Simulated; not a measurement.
# CO on a SiC(100) slab cut from the F-43m phase: a line through a two-coordinate scan

How does the energy of CO on a SiC(100) slab cut from the F-43m phase (24 atoms of substrate and one adsorbate in a 2 × 2 cell) vary with distance C25-O26, at height of the CO axis above the plane of Si21 = 1.44 Å?

The COD entry's cell or inner coordinates are ideal or old and differ from later refinements, so a difference from it is no clean test against experiment.

Method: DFT PBE, scalar-relativistic, plane waves, PAW.

12 further runs of the same task are left out: 12 set aside as unsound or not needed. Runs told in other sessions of the task aren't counted.

**1. The starting structure**

The structure is monoclinic, space group Pm (No. 6). The conventional cell has a = 6.193 Å, b = 6.193 Å, c = 23.470 Å, α = 90.00°, β = 90.00°, γ = 90.00°. Around C (site symmetry m) lie 2 Si at 1.90 Å. Around Si (site symmetry m) lie 4 C at 1.90 Å. Only part of the 22 independent sites is listed.

Structure file:

```cif
data_structure
_symmetry_space_group_name_H-M 'P 1'
_symmetry_Int_Tables_number 1
_cell_length_a 6.1935
_cell_length_b 6.1935
_cell_length_c 23.4699
_cell_angle_alpha 90.000
_cell_angle_beta 90.000
_cell_angle_gamma 90.000
_cell_volume 900.29
loop_
_atom_site_label
_atom_site_type_symbol
_atom_site_fract_x
_atom_site_fract_y
_atom_site_fract_z
_atom_site_occupancy
C1 C 0.00000 0.25000 0.17043 1
C2 C 0.00000 0.75000 0.17043 1
C3 C 0.50000 0.25000 0.17043 1
C4 C 0.50000 0.75000 0.17043 1
Si1 Si 0.25000 0.25000 0.21708 1
Si2 Si 0.25000 0.75000 0.21708 1
Si3 Si 0.75000 0.25000 0.21708 1
Si4 Si 0.75000 0.75000 0.21708 1
C5 C 0.25000 0.00000 0.26373 1
C6 C 0.25000 0.50000 0.26373 1
C7 C 0.75000 0.00000 0.26373 1
C8 C 0.75000 0.50000 0.26373 1
Si5 Si 0.00000 0.00000 0.30932 1
Si6 Si 0.00000 0.50000 0.30932 1
Si7 Si 0.50000 0.00000 0.30932 1
Si8 Si 0.50000 0.50000 0.30932 1
C9 C 0.00000 0.25000 0.35621 1
C10 C 0.00000 0.75000 0.35621 1
C11 C 0.50000 0.25000 0.35621 1
C12 C 0.50000 0.75000 0.35621 1
Si9 Si 0.25000 0.25000 0.40349 1
Si10 Si 0.25000 0.75000 0.40349 1
Si11 Si 0.75000 0.25000 0.40349 1
Si12 Si 0.75000 0.75000 0.40349 1
C13 C 0.66604 0.75000 0.46485 1
O1 O 0.83396 0.75000 0.46485 1
```

This is the geometry of the first run shown, built on a cell relaxed beforehand with the same method.

**2. Plan of the line**

Atoms count from 1 in the order of the input.

CO lies flat over one site of a rigid substrate while its bond length and height are varied.

- distance C25-O26: 8 values from 1.040 to 3.040 Å
- height of the CO axis above the plane of Si21: 8 values from 0.80 to 3.60 Å

Nothing else is relaxed. Points are written as (first, second).

**3. The run at (1.040 Å, 1.44 Å)**

The cell repeats along c, and a dipole correction in the vacuum removes the field between the copies.

Contents of input.yaml:

```yaml
crystal:
  lattice:
    - [6.1934779796, 0.0, 0.0]
    - [0.0, 6.1934779796, 0.0]
    - [0.0, 0.0, 23.4699133999]
  atoms:
    - { symbol: C, position: [0.0, 0.25, 0.1704309655] }
    - { symbol: C, position: [0.0, 0.75, 0.1704309655] }
    - { symbol: C, position: [0.5, 0.25, 0.1704309655] }
    - { symbol: C, position: [0.5, 0.75, 0.1704309655] }
    - { symbol: Si, position: [0.25, 0.25, 0.2170805867] }
    - { symbol: Si, position: [0.25, 0.75, 0.2170805867] }
    - { symbol: Si, position: [0.75, 0.25, 0.2170805867] }
    - { symbol: Si, position: [0.75, 0.75, 0.2170805867] }
    - { symbol: C, position: [0.25, 0.0, 0.2637302078] }
    - { symbol: C, position: [0.25, 0.5, 0.2637302078] }
    - { symbol: C, position: [0.75, 0.0, 0.2637302078] }
    - { symbol: C, position: [0.75, 0.5, 0.2637302078] }
    - { symbol: Si, position: [0.0, 0.0, 0.3093160655] }
    - { symbol: Si, position: [0.0, 0.5, 0.3093160655] }
    - { symbol: Si, position: [0.5, 0.0, 0.3093160655] }
    - { symbol: Si, position: [0.5, 0.5, 0.3093160655] }
    - { symbol: C, position: [0.0, 0.25, 0.3562061165] }
    - { symbol: C, position: [0.0, 0.75, 0.3562061165] }
    - { symbol: C, position: [0.5, 0.25, 0.3562061165] }
    - { symbol: C, position: [0.5, 0.75, 0.3562061165] }
    - { symbol: Si, position: [0.25, 0.25, 0.4034916209] }
    - { symbol: Si, position: [0.25, 0.75, 0.4034916209] }
    - { symbol: Si, position: [0.75, 0.25, 0.4034916209] }
    - { symbol: Si, position: [0.75, 0.75, 0.4034916209] }
    - { symbol: C, position: [0.6660407122, 0.75, 0.4648467685] }
    - { symbol: O, position: [0.8339592878, 0.75, 0.4648467685] }
basis:
  ecutwfc: 420
kpoints:
  mp_grid: { grid: [5, 5, 1] }
hamiltonian:
  xc: pbe
  pseudopotentials: { kind: paw, paw: { folder: soft_1 } }
scf:
  occupations: { method: gaussian, width: 0.05 }
output:
  forces: true
  eigenvalues: true
efield:
  axis: 3
  dipole_correction: true
  ramp_width: 0.04
```

Launch:

```console
$ dft run input.yaml --threads 2 --pin off --max-ram 6144MiB --backend cpu --events-out ev --progress --plain --runs-dir out
```

Log, cut to the lines that bear on the results:

```text
Warning: RAYON_NUM_THREADS=2 ignored (pool sized by the plan → 2); use --threads N
[...]
Pseudopotentials: kind: paw
Pseudopotential: C, paw, valence charge 4, recommended cutoff 420 eV (normal), <dir>
Pseudopotential: Si, paw, valence charge 4, recommended cutoff 420 eV (normal), <dir>
Pseudopotential: O, paw, valence charge 6, recommended cutoff 420 eV (normal), <dir>
Functional definition: PBE
[...]
Crystal: 26 atoms, lattice volume = 900.286 Å³
Basis set: ecut = 420 eV, 17611 PW (Γ), exchange–correlation on 90×90×320 points (8 copies of the dense FFT grid, shifted against one another)
Bands: 79, of which v1, the nominal top of the filled ones, is band 53 counted from 1 (52 counted from 0)
Symmetry: 2 space group operations
Space group: Pm (ITA 6), of the structure as read, at distance tolerance 9.7e-5 Å
k-points: 9 of 25 (time reversal used)
[...]
SCF iter   1: F=—  HF=-11452.815307 eV  |F-HF|=—  |Δ(HF+E_count)|=         —  Δρ=8.07e-2  dr2=1.93e2  ethr=3.10e-3  p=-0.000 e·Å  D=-1.42e-7 V/Å  ΔV_dip=0.00 eV  dr2_dipole=5.55e1  V_vac-E_F(+/−)=8.00/8.00 eV  ⟨swp⟩=8.6  Hψ=4340  notcnv=0  defer=86
[...]
SCF iter  20: F=-11430.498447 eV  HF=-11430.498447 eV  |F-HF|=2.14e-7  |Δ(HF+E_count)|=   4.32e-7  Δρ=1.22e-6  dr2=1.86e-8  ethr=9.43e-11  p=0.568 e·Å  D=1.14e-1 V/Å  ΔV_dip=-2.68 eV  dr2_dipole=1.05e-9  V_vac-E_F(+/−)=4.68/7.36 eV  ⟨swp⟩=31.3  Hψ=6648  notcnv=0
[...]
SCF converged after 20 iterations
Free energy (F): -11430.498447 eV
[...]
E sigma→0 (E₀):  -11430.486431 eV
Entropy (-TS):   -0.024031 eV (-0.924 meV/atom)
Fermi energy:    -1.259669 eV
Dipole field:    D = 0.114153 V/Å  (p = 0.567944 e·Å, saw-weighted, corrected)
Work function:   Φ+ = 4.6809 eV   Φ− = 7.3601 eV
Levels:          The Fermi level and band energies are counted from a zero that moves with the ramp; work functions are not
[...]
--- Forces (eV/Å), atoms counted from 1 ---
  atom   1  C      0.00429163     0.00000000     2.04531870
  atom   2  C     -0.00971275     0.00000000     1.98047743
  atom   3  C     -0.02017620     0.00000000     2.01615445
  atom   4  C     -0.00045834     0.00000000     1.97865680
  atom   5  Si     0.03321836     0.00000000    -2.21661098
  atom   6  Si     0.01405679     0.00000000    -2.22803831
  atom   7  Si     0.02332974     0.00000000    -2.19349767
  atom   8  Si    -0.00125126     0.00000000    -2.23147133
[...]
--- Band table (eV; the first three rows and the last of 9) ---
[...]
```

Wall time 1.8 min (2 threads of Arm Neoverse N1, shared host); peak memory 1.3 GiB.

From the log: work function 4.68 eV (top face), 7.36 eV (bottom face); dipole along +c 0.568 e·Å per cell.

**4. The run at (1.140 Å, 1.44 Å)**

input.yaml, as its differences from that of step 3:

```diff
@@ -30,4 +30,4 @@
     - { symbol: Si, position: [0.75, 0.75, 0.4034916209] }
-    - { symbol: C, position: [0.6660407122, 0.75, 0.4648467685] }
-    - { symbol: O, position: [0.8339592878, 0.75, 0.4648467685] }
+    - { symbol: C, position: [0.6579677038, 0.75, 0.4648467685] }
+    - { symbol: O, position: [0.8420322962, 0.75, 0.4648467685] }
 basis:
```

Launch:

```console
$ dft run input.yaml --threads 2 --pin off --max-ram 6144MiB --backend cpu --events-out ev --progress --plain --runs-dir out
```

Log, cut to the lines that bear on the results:

```text
Warning: RAYON_NUM_THREADS=2 ignored (pool sized by the plan → 2); use --threads N
[...]
[... 5 set-up lines as earlier in the session ...]
[...]
Crystal: 26 atoms, lattice volume = 900.286 Å³
Basis set: ecut = 420 eV, 17611 PW (Γ), exchange–correlation on 90×90×320 points (8 copies of the dense FFT grid, shifted against one another)
Bands: 79, of which v1, the nominal top of the filled ones, is band 53 counted from 1 (52 counted from 0)
[... 2 set-up lines as earlier in the session ...]
k-points: 9 of 25 (time reversal used)
[...]
SCF converged after 20 iterations
Free energy (F): -11432.542785 eV
[...]
E sigma→0 (E₀):  -11432.528093 eV
Entropy (-TS):   -0.029385 eV (-1.130 meV/atom)
Fermi energy:    -1.403879 eV
Dipole field:    D = 0.096579 V/Å  (p = 0.480507 e·Å, saw-weighted, corrected)
Work function:   Φ+ = 5.0834 eV   Φ− = 7.3501 eV
Levels:          The Fermi level and band energies are counted from a zero that moves with the ramp; work functions are not
[...]
--- Forces (eV/Å), atoms counted from 1 ---
  atom   1  C      0.01698948     0.00000000     2.04143404
  atom   2  C     -0.00378660     0.00000000     1.97394358
  atom   3  C     -0.03233237     0.00000000     2.00442166
  atom   4  C     -0.00731719     0.00000000     1.97440680
  atom   5  Si     0.03651179     0.00000000    -2.19776555
  atom   6  Si     0.01473883     0.00000000    -2.21154512
  atom   7  Si     0.02161970     0.00000000    -2.17807050
  atom   8  Si    -0.00219891     0.00000000    -2.20846787
[...]
--- Band table (eV; the first three rows and the last of 9) ---
[...]
```

Wall time 1.8 min (2 threads of Arm Neoverse N1, shared host); peak memory 1.3 GiB.

This gives work function 5.08 eV (top face), 7.35 eV (bottom face); dipole along +c 0.481 e·Å per cell.

**5. Grid point (1.309 Å, 1.44 Å)**

input.yaml, as its differences from that of step 4:

```diff
@@ -30,4 +30,4 @@
     - { symbol: Si, position: [0.75, 0.75, 0.4034916209] }
-    - { symbol: C, position: [0.6579677038, 0.75, 0.4648467685] }
-    - { symbol: O, position: [0.8420322962, 0.75, 0.4648467685] }
+    - { symbol: C, position: [0.6443243195, 0.75, 0.4648467685] }
+    - { symbol: O, position: [0.8556756805, 0.75, 0.4648467685] }
 basis:
@@ -44,2 +44,6 @@
   eigenvalues: true
+  write_density: true
+  write_potential: true
+  elf: true
+  volumetric_format: npy
 efield:
```

Launch:

```console
$ dft run input.yaml --threads 2 --pin off --max-ram 6144MiB --backend cpu --events-out ev --progress --plain --runs-dir out
```

Log, cut to the lines that bear on the results:

```text
[...]
WARN: The input density's exchange-correlation potential varies sharply where the density is thin. Do not read a vacuum level from v_tot or v_xc, or from such a field of the output density. On a cell that repeats whose density bears no net charge and no dipole along the vacuum's axis use [...]
SCF converged after 20 iterations
Free energy (F): -11433.751833 eV
[...]
E sigma→0 (E₀):  -11433.735033 eV
Entropy (-TS):   -0.033600 eV (-1.292 meV/atom)
Fermi energy:    -1.595851 eV
Dipole field:    D = 0.073172 V/Å  (p = 0.364054 e·Å, saw-weighted, corrected)
Work function:   Φ+ = 5.6205 eV   Φ− = 7.3378 eV
Levels:          The Fermi level and band energies are counted from a zero that moves with the ramp; work functions are not
[...]
--- Forces (eV/Å), atoms counted from 1 ---
  atom   1  C      0.03031505     0.00000000     2.04171341
  atom   2  C      0.00725595     0.00000000     1.97157355
  atom   3  C     -0.04224802     0.00000000     1.99264918
  atom   4  C     -0.01831082     0.00000000     1.97460347
  atom   5  Si     0.03644311     0.00000000    -2.18598087
  atom   6  Si     0.01083157     0.00000000    -2.19959992
  atom   7  Si     0.02006818     0.00000000    -2.16810593
  atom   8  Si    -0.00304763     0.00000000    -2.19191122
[...]
--- Band table (eV; the first three rows and the last of 9) ---
[...]
```

It took 2.3 min on 2 threads of Arm Neoverse N1, shared host; peak memory 1.4 GiB.

Read from this run: work function 5.62 eV (top face), 7.34 eV (bottom face); dipole along +c 0.364 e·Å per cell.

Density in a lattice plane of the grid's cell (edges 6.19 and 23.47 Å, at 0.750 of the third edge), which holds C and Si and O.

Values in e/Å³, 12 rows by 6 columns:
```
0.00 0.00 0.00 0.00 0.00 0.00
0.00 0.00 0.00 0.00 0.00 0.00
0.00 0.00 0.00 0.00 0.00 0.00
0.00 0.00 0.00 0.00 0.00 0.00
0.00 0.00 0.00 0.00 0.00 0.00
0.08 0.01 0.01 0.13 0.45 0.51
0.17 0.29 0.29 0.19 0.58 0.44
1.35 0.20 0.21 1.28 0.21 0.20
0.10 0.27 0.27 0.10 0.27 0.27
1.47 0.44 0.44 1.54 0.44 0.44
0.01 0.00 0.00 0.00 0.00 0.00
0.00 0.00 0.00 0.00 0.00 0.00
```
Columns run along the first of these edges and rows up along the second, over one cell in 6 and 12 even steps from the bottom left corner. Atoms in the plane (fractional): C at (0.00, 0.17), C at (0.50, 0.17), Si at (0.25, 0.22), Si at (0.75, 0.22), C at (0.00, 0.36), C at (0.50, 0.36), Si at (0.25, 0.40), Si at (0.75, 0.40), C at (0.64, 0.46), O at (0.86, 0.46).

ELF in the same plane.

Ten even steps from '0' (0.00) to '9' (0.94):
```
000000
000000
000000
000000
000000
000000
000000
000000
000510
500987
488767
555534
066166
300300
133133
788788
766866
500500
000000
000000
```
Columns run along the first of these edges and rows up along the second, over one cell in 6 and 20 even steps from the bottom left corner. Atoms in the plane (fractional): C at (0.00, 0.17), C at (0.50, 0.17), Si at (0.25, 0.22), Si at (0.75, 0.22), C at (0.00, 0.36), C at (0.50, 0.36), Si at (0.25, 0.40), Si at (0.75, 0.40), C at (0.64, 0.46), O at (0.86, 0.46).

Both are smooth fields of the valence electrons: close to the nuclei they are not physical.

The highest ELF values outside the cores: 0.98 beside Si, off the lines to its neighbours, 1.1 Å from Si; 0.97 beside C, off the lines to its neighbours, 0.9 Å from C; 0.95 on the C–Si line, 0.8 Å from C.

(Continued in part 2 of 2.)
